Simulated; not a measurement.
# The first electron to leave V⁺

Aim: remove one electron from each of the outer sub-shells of V⁺ ([Ar] 3d(3/2: 4, 5/2: 0)) in turn, let the ion relax, and find the cheapest removal. The parent's configuration is the lowest that an earlier search found at this level.

The numbers are computed with a radial shooting solver on a logarithmic mesh, Libxc functionals (Dirac Kohn-Sham, BLYP, spin-unpolarised, spherical densities, finite nucleus), except any that are marked as measured or tabulated.

3 further runs of the same task are left out: 3 set aside as unsound or not needed.

### 1 The atom as given

| Item | Value |
| --- | --- |
| element | vanadium (Z = 23) |
| charge | +1 |
| electrons | 22 |
| configuration | [Ar] 3d(3/2: 4, 5/2: 0) |
| nuclear rms radius | 3.6002 fm |

A shell typed twice in an input gives the lower j, then the higher j.

### 2 The parent, V⁺

The parent was computed earlier with the same settings: E = -949.035306 hartree. Its outer levels (eV):

```csv
level,occupation,energy (eV)
2s1/2,2,-604.85
2p1/2,2,-510.41
2p3/2,4,-503.29
3s1/2,2,-73.015
3p1/2,2,-47.627
3p3/2,4,-46.810
3d3/2,4,-9.040
3d5/2,0,-8.982
```

### 3 Remove 3d3/2: [Ar] 3d(3/2: 3, 5/2: 0)

The run's settings:

```text
Z 23
configuration [Ar] 3d3 3d0
relativity Dirac
functional b88,lyp
spin unpolarised
j_filling energy
nucleus finite rms 3.6002 fm
c 137.035999084
```

### 4 Remove 3p3/2: [Ne] 3s2 3p(1/2: 2, 3/2: 3) 3d(3/2: 4, 5/2: 0)

Settings, as their differences from step 3:

```diff
@@ -1,3 +1,3 @@
 Z 23
-configuration [Ar] 3d3 3d0
+configuration [Ne] 3s2 3p2 3p3 3d4 3d0
 relativity Dirac
```

### 5 Remove 3p1/2: [Ne] 3s2 3p(1/2: 1, 3/2: 4) 3d(3/2: 4, 5/2: 0)

Settings, as their differences from step 4:

```diff
@@ -1,3 +1,3 @@
 Z 23
-configuration [Ne] 3s2 3p2 3p3 3d4 3d0
+configuration [Ne] 3s2 3p1 3p4 3d4 3d0
 relativity Dirac
```

### 6 Remove 3s1/2: [Ne] 3s1 3p6 3d(3/2: 4, 5/2: 0)

Settings, as their differences from step 5:

```diff
@@ -1,3 +1,3 @@
 Z 23
-configuration [Ne] 3s2 3p1 3p4 3d4 3d0
+configuration [Ne] 3s1 3p6 3d4 3d0
 relativity Dirac
```

### 7 Ion rearranged (move 3d3/2 to 4s1/2 after a removal): [Ar] 3d(3/2: 2, 5/2: 0) 4s1

Settings, as their differences from step 6:

```diff
@@ -1,3 +1,3 @@
 Z 23
-configuration [Ne] 3s1 3p6 3d4 3d0
+configuration [Ar] 3d2 3d0 4s1
 relativity Dirac
```

### 8 Ion rearranged (move 3d3/2 to 4p1/2 after a removal): [Ar] 3d(3/2: 2, 5/2: 0) 4p(1/2: 1, 3/2: 0)

Settings, as their differences from step 7:

```diff
@@ -1,3 +1,3 @@
 Z 23
-configuration [Ar] 3d2 3d0 4s1
+configuration [Ar] 3d2 3d0 4p1 4p0
 relativity Dirac
```

What does the calculation give? Wanted: for each run, case; final configuration; Δ-SCF; −ε of the level emptied.

The runs gave:

| case | final configuration | Δ-SCF (eV) | −ε of the level emptied (eV) |
| --- | --- | --- | --- |
| remove 3d3/2 | [Ar] 3d(3/2: 3, 5/2: 0) | 14.879 | 9.040 |
| ion rearranged (move 3d3/2 to 4s1/2 after a removal) | [Ar] 3d(3/2: 2, 5/2: 0) 4s1 | 19.790 | - |
| ion rearranged (move 3d3/2 to 4p1/2 after a removal) | [Ar] 3d(3/2: 2, 5/2: 0) 4p(1/2: 1, 3/2: 0) | 24.997 | - |
| remove 3p3/2 | [Ne] 3s2 3p(1/2: 2, 3/2: 3) 3d(3/2: 4, 5/2: 0) | 53.846 | 46.810 |
| remove 3p1/2 | [Ne] 3s2 3p(1/2: 1, 3/2: 4) 3d(3/2: 4, 5/2: 0) | 54.693 | 47.627 |
| remove 3s1/2 | [Ne] 3s1 3p6 3d(3/2: 4, 5/2: 0) | 80.312 | 73.015 |

**Reading.** The 3d3/2 electron leaves first, at 14.879 eV; the next cheapest, 3p3/2, costs 53.846 eV. 3d3/2 is also the highest occupied level of the parent. NIST lists 14.63 eV (measured), between the same two configurations. Spin polarisation and multiplet splitting are left out, so open shells lie too high by an amount that depends on their filling.

**Sources of the measured values.**

NIST reports: ionisation energy of V⁺ 14.634 ± 0.007 eV.

Run times: 7 timed runs behind this took 0.08 to 0.09 s of wall time each (median 0.09 s), on one thread (processor not recorded).
